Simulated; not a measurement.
**YHO (triplet): PBE, r2SCAN, PBE0, B3LYP, wB97M-V over vertical spin and charge gaps, def2-TZVPP**

Aim: run YHO (triplet) with these functionals over vertical spin and charge gaps, and hold them against the top wave-function level at the same points.

Computed with an electronic-structure code, Gaussian basis. Level: def2-TZVPP, all electrons in the functionals.

To be run: PBE, r2SCAN, PBE0, B3LYP, wB97M-V, at charge 0, triplet; charge 0, singlet; charge 0, quintet; charge 1, doublet; charge 1, quartet.

12 further runs of the same task are left out: 6 for a known fault of the program, 6 set aside as unsound or not needed.

### Step 1. The system

The geometry is a PBE0/def2-TZVP stationary point (not a proven minimum). No spin-orbit coupling is included. Elements past krypton take def2 core potentials.

3 atoms, charge 0, spin multiplicity 3.

Atoms are counted from 1 here; the program's logs count them from 0.

Bond lengths: Y1–O2 1.980 Å, O2–H3 0.953 Å. Angles: Y1–O2–H3 180.0°.

Geometry (Å):

```xyz
3
HOY
Y     0.00000    0.00000    1.63766
O     0.00000    0.00000   -0.34250
H     0.00000    0.00000   -1.29516
```

No dispersion term is added; wB97M-V holds VV10 nonlocal correlation. B3LYP takes the VWN-RPA correlation.

The geometry shown and the zero of energy belong to the point charge 0, triplet. The yardstick, UCCSD(T), and other wave-function levels (R restricted, U unrestricted, valence and pair active spaces) come from earlier runs.

### Step 2. PBE, charge 0, triplet

Contents of in.yaml:

```yaml
crystal:
  periodic: [false, false, false]
  atoms:
    - {symbol: Y, position_ang: [0.000000, 0.000000, 1.637658]}
    - {symbol: O, position_ang: [0.000000, 0.000000, -0.342501]}
    - {symbol: H, position_ang: [0.000000, 0.000000, -1.295157]}
basis:
  gaussian: {orbitals: def2-TZVPP}
magnetization: {spin_polarized: true, initial_magnetization: 2}
hamiltonian: {xc: {name: PBE}}
output: {orbitals: {seedname: orbitals}}
```

Command:

```console
$ dft run in.yaml --threads 2 --pin off --events-out ev --progress --plain --max-ram 24576MiB --backend cuda --devices 0, --max-vram 18GiB
```

Log, cut to the lines that bear on the results:

```text
Functional definition: PBE
  name "PBE"
  cite "Perdew, Burke & Ernzerhof, Phys. Rev. Lett. 77, 3865 (1996) doi:10.1103/PhysRevLett.77.3865"
  parent pbe
[...]
559 factors; their error is unknown
[...]
mean field -3104.58235213 eV, -114.0912970792 hartree, gradient 1.7e-5 eV, S^2 2.001749; 9 other end points of the search recorded, 0 dependent functions left out
reference -3104.58239487 eV, -114.0912986500 hartree; 11, 9 occupied and 90, 92 virtual orbitals, 559 factors
Total energy: -3104.58239487 eV, -114.0912986500 hartree
```

Run time: 21 s. Hardware: 1 × H100 (card shared with other runs) with 2 threads of AMD EPYC 7R13, shared host; peak host memory 0.79 GiB.

From the report: ⟨S²⟩ of the determinant 2.002 (pure triplet: 2.00).

### Step 3. PBE, charge 0, singlet

in.yaml: that of step 2 with these lines changed.

```diff
@@ -8,3 +8,3 @@
   gaussian: {orbitals: def2-TZVPP}
-magnetization: {spin_polarized: true, initial_magnetization: 2}
+magnetization: {spin_polarized: true, initial_magnetization: 0}
 hamiltonian: {xc: {name: PBE}}
```

Command:

```console
$ dft run in.yaml --threads 1 --pin off --events-out ev --progress --plain --max-ram 4096MiB --backend cpu
```

Log, cut to the lines that bear on the results:

```text
Functional definition: PBE
  name "PBE"
  cite "Perdew, Burke & Ernzerhof, Phys. Rev. Lett. 77, 3865 (1996) doi:10.1103/PhysRevLett.77.3865"
  parent pbe
[...]
559 factors; their error is unknown
[...]
mean field -3105.31636647 eV, -114.1182716088 hartree, gradient 4.6e-6 eV, S^2 0.087375; 12 other end points of the search recorded, 0 dependent functions left out
reference -3105.31640337 eV, -114.1182729649 hartree; 10, 10 occupied and 91, 91 virtual orbitals, 559 factors
Total energy: -3105.31640337 eV, -114.1182729649 hartree
```

Wall time 16 s (1 thread of AMD EPYC 7R13, shared host).

From the report: ⟨S²⟩ of the determinant 0.087 (pure singlet: 0.00).

From charge 0, triplet: -70.8 kJ/mol.

### Step 4. PBE, charge 0, quintet

in.yaml: that of step 3 with these lines changed.

```diff
@@ -8,3 +8,3 @@
   gaussian: {orbitals: def2-TZVPP}
-magnetization: {spin_polarized: true, initial_magnetization: 0}
+magnetization: {spin_polarized: true, initial_magnetization: 4}
 hamiltonian: {xc: {name: PBE}}
```

Command:

```console
$ dft run in.yaml --threads 2 --pin off --events-out ev --progress --plain --max-ram 24576MiB --backend cuda --devices 0, --max-vram 18GiB
```

Log, cut to the lines that bear on the results:

```text
Functional definition: PBE
  name "PBE"
  cite "Perdew, Burke & Ernzerhof, Phys. Rev. Lett. 77, 3865 (1996) doi:10.1103/PhysRevLett.77.3865"
  parent pbe
[...]
559 factors; their error is unknown
[...]
mean field -3097.67101037 eV, -113.8373099541 hartree, gradient 5.4e-6 eV, S^2 6.002182; 10 other end points of the search recorded, 0 dependent functions left out
reference -3097.67105498 eV, -113.8373115936 hartree; 12, 8 occupied and 89, 93 virtual orbitals, 559 factors
Total energy: -3097.67105498 eV, -113.8373115936 hartree
```

It took 12 s on 1 × H100 (card shared with other runs) with 2 threads of AMD EPYC 7R13, shared host; peak host memory 0.79 GiB.

From the report: ⟨S²⟩ of the determinant 6.002 (pure quintet: 6.00).

From charge 0, triplet: +666.8 kJ/mol.

### Step 5. PBE, charge 1, doublet

in.yaml: that of step 4 with these lines changed.

```diff
@@ -8,3 +8,4 @@
   gaussian: {orbitals: def2-TZVPP}
-magnetization: {spin_polarized: true, initial_magnetization: 4}
+total_charge: 1
+magnetization: {spin_polarized: true, initial_magnetization: 1}
 hamiltonian: {xc: {name: PBE}}
```

Launched as before.

Log, cut to the lines that bear on the results:

```text
Functional definition: PBE
  name "PBE"
  cite "Perdew, Burke & Ernzerhof, Phys. Rev. Lett. 77, 3865 (1996) doi:10.1103/PhysRevLett.77.3865"
  parent pbe
[...]
559 factors; their error is unknown
[...]
mean field -3099.19753600 eV, -113.8934087364 hartree, gradient 3.2e-6 eV, S^2 0.750895; 6 other end points of the search recorded, 0 dependent functions left out
reference -3099.19758272 eV, -113.8934104534 hartree; 10, 9 occupied and 91, 92 virtual orbitals, 559 factors
Total energy: -3099.19758272 eV, -113.8934104534 hartree
```

Wall time 14 s (1 × H100 (card shared with other runs) with 2 threads of AMD EPYC 7R13, shared host); peak host memory 0.78 GiB.

From the report: ⟨S²⟩ of the determinant 0.751 (pure doublet: 0.75).

From charge 0, triplet: +519.6 kJ/mol.

### Step 6. PBE, charge 1, quartet

in.yaml: that of step 5 with these lines changed.

```diff
@@ -9,3 +9,3 @@
 total_charge: 1
-magnetization: {spin_polarized: true, initial_magnetization: 1}
+magnetization: {spin_polarized: true, initial_magnetization: 3}
 hamiltonian: {xc: {name: PBE}}
```

Launched as before.

Log, cut to the lines that bear on the results:

```text
Functional definition: PBE
  name "PBE"
  cite "Perdew, Burke & Ernzerhof, Phys. Rev. Lett. 77, 3865 (1996) doi:10.1103/PhysRevLett.77.3865"
  parent pbe
[...]
559 factors; their error is unknown
[...]
mean field -3093.49253019 eV, -113.6837536399 hartree, gradient 1.8e-6 eV, S^2 3.752439; 17 other end points of the search recorded, 0 dependent functions left out
reference -3093.49258501 eV, -113.6837556547 hartree; 11, 8 occupied and 90, 93 virtual orbitals, 559 factors
Total energy: -3093.49258501 eV, -113.6837556547 hartree
```

It took 8 s on 1 × H100 (card shared with other runs) with 2 threads of AMD EPYC 7R13, shared host; peak host memory 0.79 GiB.

From the report: ⟨S²⟩ of the determinant 3.752 (pure quartet: 3.75).

From charge 0, triplet: +1070.0 kJ/mol.

### Step 7. r2SCAN, charge 0, triplet

Contents of in.yaml:

```yaml
crystal:
  periodic: [false, false, false]
  atoms:
    - {symbol: Y, position_ang: [0.000000, 0.000000, 1.637658]}
    - {symbol: O, position_ang: [0.000000, 0.000000, -0.342501]}
    - {symbol: H, position_ang: [0.000000, 0.000000, -1.295157]}
basis:
  gaussian: {orbitals: def2-TZVPP}
magnetization: {spin_polarized: true, initial_magnetization: 2}
hamiltonian: {xc: {name: r2SCAN}}
output: {forces: true}
```

The command is unchanged.

Log:

```text
Functional definition: r2SCAN
  name "r2SCAN"
  cite "Furness, Kaplan, Ning, Perdew & Sun, J. Phys. Chem. Lett. 11, 8208 (2020) doi:10.1021/acs.jpclett.0c02405"
  cite "Furness, Kaplan, Ning, Perdew & Sun, J. Phys. Chem. Lett. 11, 9248 (2020) doi:10.1021/acs.jpclett.0c03077"
  parent r2scan
  parameter k0 = 0.174
  parameter k1 = 0.065
  parameter a1 = 4.9479
  exchange = r2scan_x(k0 = k0, k1 = k1, a1 = a1)
  correlation = r2scan_c
559 factors; their error is unknown
mean field evaluation 1: about -3097.9596 eV, gradient 4.8e1 eV
mean field evaluation 2: about -2940.5035 eV, gradient 1.4e2 eV
mean field evaluation 4: about -3105.7665 eV, gradient 7.7e0 eV
mean field evaluation 8: about -3106.1188 eV, gradient 5.0e-2 eV
mean field evaluation 16: about -3106.1164 eV, gradient 8.6e-5 eV
mean field evaluation 32: about -3106.1164 eV, gradient 8.0e-6 eV
mean field evaluation 64: about -3105.6198 eV, gradient 5.6e-1 eV
mean field -3106.11643005 eV, -114.1476734031 hartree, gradient 3.9e-6 eV, S^2 2.002963; 11 other end points of the search recorded, 0 dependent functions left out
the calculation of the forces begins
reference -3106.11645608 eV, -114.1476743596 hartree; 11, 9 occupied and 90, 92 virtual orbitals, 559 factors
Total energy: -3106.11645608 eV, -114.1476743596 hartree
Atom 0 at     0.000000     0.000000     1.637658 Å, force    -0.000000    -0.000000     0.033976 eV/Å
Atom 1 at     0.000000     0.000000    -0.342501 Å, force     0.000000     0.000000     0.022974 eV/Å
Atom 2 at     0.000000     0.000000    -1.295157 Å, force    -0.000000    -0.000000    -0.056950 eV/Å
Dipole moment:    -0.000000    -0.000000     0.213213 e Å
```

Run time: 17 s. Hardware: 1 × H100 (card shared with other runs) with 2 threads of AMD EPYC 7R13, shared host; peak host memory 0.83 GiB.

From the report: ⟨S²⟩ of the determinant 2.003 (pure triplet: 2.00).

### Step 8. r2SCAN, charge 0, singlet

in.yaml: that of step 7 with these lines changed.

```diff
@@ -8,4 +8,3 @@
   gaussian: {orbitals: def2-TZVPP}
-magnetization: {spin_polarized: true, initial_magnetization: 2}
+magnetization: {spin_polarized: true, initial_magnetization: 0}
 hamiltonian: {xc: {name: r2SCAN}}
-output: {forces: true}
```

Command:

```console
$ dft run in.yaml --threads 1 --pin off --events-out ev --progress --plain --max-ram 4096MiB --backend cpu
```

Log, cut to the lines that bear on the results:

```text
Functional definition: r2SCAN
  name "r2SCAN"
  cite "Furness, Kaplan, Ning, Perdew & Sun, J. Phys. Chem. Lett. 11, 8208 (2020) doi:10.1021/acs.jpclett.0c02405"
  cite "Furness, Kaplan, Ning, Perdew & Sun, J. Phys. Chem. Lett. 11, 9248 (2020) doi:10.1021/acs.jpclett.0c03077"
  parent r2scan
[...]
559 factors; their error is unknown
[...]
mean field -3106.62211834 eV, -114.1662571048 hartree, gradient 1.1e-5 eV, S^2 0.493551; 9 other end points of the search recorded, 0 dependent functions left out
reference -3106.62214834 eV, -114.1662582073 hartree; 10, 10 occupied and 91, 91 virtual orbitals, 559 factors
Total energy: -3106.62214834 eV, -114.1662582073 hartree
```

Wall time 19 s (1 thread of AMD EPYC 7R13, shared host); peak memory 0.27 GiB.

From the report: ⟨S²⟩ of the determinant 0.494 (pure singlet: 0.00).

From charge 0, triplet: -48.8 kJ/mol.

### Step 9. r2SCAN, charge 0, quintet

in.yaml: that of step 8 with these lines changed.

```diff
@@ -8,3 +8,3 @@
   gaussian: {orbitals: def2-TZVPP}
-magnetization: {spin_polarized: true, initial_magnetization: 0}
+magnetization: {spin_polarized: true, initial_magnetization: 4}
 hamiltonian: {xc: {name: r2SCAN}}
```

Command:

```console
$ dft run in.yaml --threads 2 --pin off --events-out ev --progress --plain --max-ram 24576MiB --backend cuda --devices 0, --max-vram 18GiB
```

Log, cut to the lines that bear on the results:

```text
Functional definition: r2SCAN
  name "r2SCAN"
  cite "Furness, Kaplan, Ning, Perdew & Sun, J. Phys. Chem. Lett. 11, 8208 (2020) doi:10.1021/acs.jpclett.0c02405"
  cite "Furness, Kaplan, Ning, Perdew & Sun, J. Phys. Chem. Lett. 11, 9248 (2020) doi:10.1021/acs.jpclett.0c03077"
  parent r2scan
[...]
559 factors; their error is unknown
[...]
mean field -3099.36635052 eV, -113.8996125555 hartree, gradient 2.5e-6 eV, S^2 6.004777; 17 other end points of the search recorded, 0 dependent functions left out
reference -3099.36638043 eV, -113.8996136547 hartree; 12, 8 occupied and 89, 93 virtual orbitals, 559 factors
Total energy: -3099.36638043 eV, -113.8996136547 hartree
```

Run time: 21 s. Hardware: 1 × H100 (card shared with other runs) with 2 threads of AMD EPYC 7R13, shared host; peak host memory 0.82 GiB.

From the report: ⟨S²⟩ of the determinant 6.005 (pure quintet: 6.00).

From charge 0, triplet: +651.3 kJ/mol.

### Step 10. r2SCAN, charge 1, doublet

in.yaml: that of step 9 with these lines changed.

```diff
@@ -8,3 +8,5 @@
   gaussian: {orbitals: def2-TZVPP}
-magnetization: {spin_polarized: true, initial_magnetization: 4}
+total_charge: 1
+magnetization: {spin_polarized: true, initial_magnetization: 1}
 hamiltonian: {xc: {name: r2SCAN}}
+output: {forces: true}
```

Same command.

Log:

```text
Functional definition: r2SCAN
  name "r2SCAN"
  cite "Furness, Kaplan, Ning, Perdew & Sun, J. Phys. Chem. Lett. 11, 8208 (2020) doi:10.1021/acs.jpclett.0c02405"
  cite "Furness, Kaplan, Ning, Perdew & Sun, J. Phys. Chem. Lett. 11, 9248 (2020) doi:10.1021/acs.jpclett.0c03077"
  parent r2scan
  parameter k0 = 0.174
  parameter k1 = 0.065
  parameter a1 = 4.9479
  exchange = r2scan_x(k0 = k0, k1 = k1, a1 = a1)
  correlation = r2scan_c
559 factors; their error is unknown
mean field evaluation 1: about -3071.2367 eV, gradient 9.1e1 eV
mean field evaluation 2: about -2792.9850 eV, gradient 1.6e2 eV
mean field evaluation 4: about -3097.5298 eV, gradient 2.2e1 eV
mean field evaluation 8: about -3100.6118 eV, gradient 4.4e-1 eV
mean field evaluation 16: about -3100.6114 eV, gradient 4.2e-4 eV
mean field evaluation 32: about -3099.7222 eV, gradient 8.9e0 eV
mean field evaluation 64: about -3100.1350 eV, gradient 4.4e-6 eV
mean field -3100.63335874 eV, -113.9461742491 hartree, gradient 4.7e-6 eV, S^2 0.751677; 11 other end points of the search recorded, 0 dependent functions left out
the calculation of the forces begins
reference -3100.63337874 eV, -113.9461749838 hartree; 10, 9 occupied and 91, 92 virtual orbitals, 559 factors
Total energy: -3100.63337874 eV, -113.9461749838 hartree
Atom 0 at     0.000000     0.000000     1.637658 Å, force    -0.000000    -0.000000    -2.082856 eV/Å
Atom 1 at     0.000000     0.000000    -0.342501 Å, force    -0.000000     0.000000     2.466080 eV/Å
Atom 2 at     0.000000     0.000000    -1.295157 Å, force     0.000000    -0.000000    -0.383224 eV/Å
Dipole moment:    -0.000000     0.000000     0.626031 e Å
```

Wall time 15 s (1 × H100 (card shared with other runs) with 2 threads of AMD EPYC 7R13, shared host); peak host memory 0.83 GiB.

From the report: ⟨S²⟩ of the determinant 0.752 (pure doublet: 0.75).

From charge 0, triplet: +529.0 kJ/mol.

### Step 11. r2SCAN, charge 1, quartet

in.yaml: that of step 10 with these lines changed.

```diff
@@ -9,4 +9,3 @@
 total_charge: 1
-magnetization: {spin_polarized: true, initial_magnetization: 1}
+magnetization: {spin_polarized: true, initial_magnetization: 3}
 hamiltonian: {xc: {name: r2SCAN}}
-output: {forces: true}
```

The command is unchanged.

Log, cut to the lines that bear on the results:

```text
Functional definition: r2SCAN
  name "r2SCAN"
  cite "Furness, Kaplan, Ning, Perdew & Sun, J. Phys. Chem. Lett. 11, 8208 (2020) doi:10.1021/acs.jpclett.0c02405"
  cite "Furness, Kaplan, Ning, Perdew & Sun, J. Phys. Chem. Lett. 11, 9248 (2020) doi:10.1021/acs.jpclett.0c03077"
  parent r2scan
[...]
559 factors; their error is unknown
[...]
mean field -3095.31852952 eV, -113.7508578775 hartree, gradient 1.2e-6 eV, S^2 3.754739; 16 other end points of the search recorded, 0 dependent functions left out
reference -3095.31855336 eV, -113.7508587537 hartree; 11, 8 occupied and 90, 93 virtual orbitals, 559 factors
Total energy: -3095.31855336 eV, -113.7508587537 hartree
```

Run time: 16 s. Hardware: 1 × H100 (card shared with other runs) with 2 threads of AMD EPYC 7R13, shared host; peak host memory 0.83 GiB.

From the report: ⟨S²⟩ of the determinant 3.755 (pure quartet: 3.75).

From charge 0, triplet: +1041.8 kJ/mol.

(Continued in part 2 of 3.)
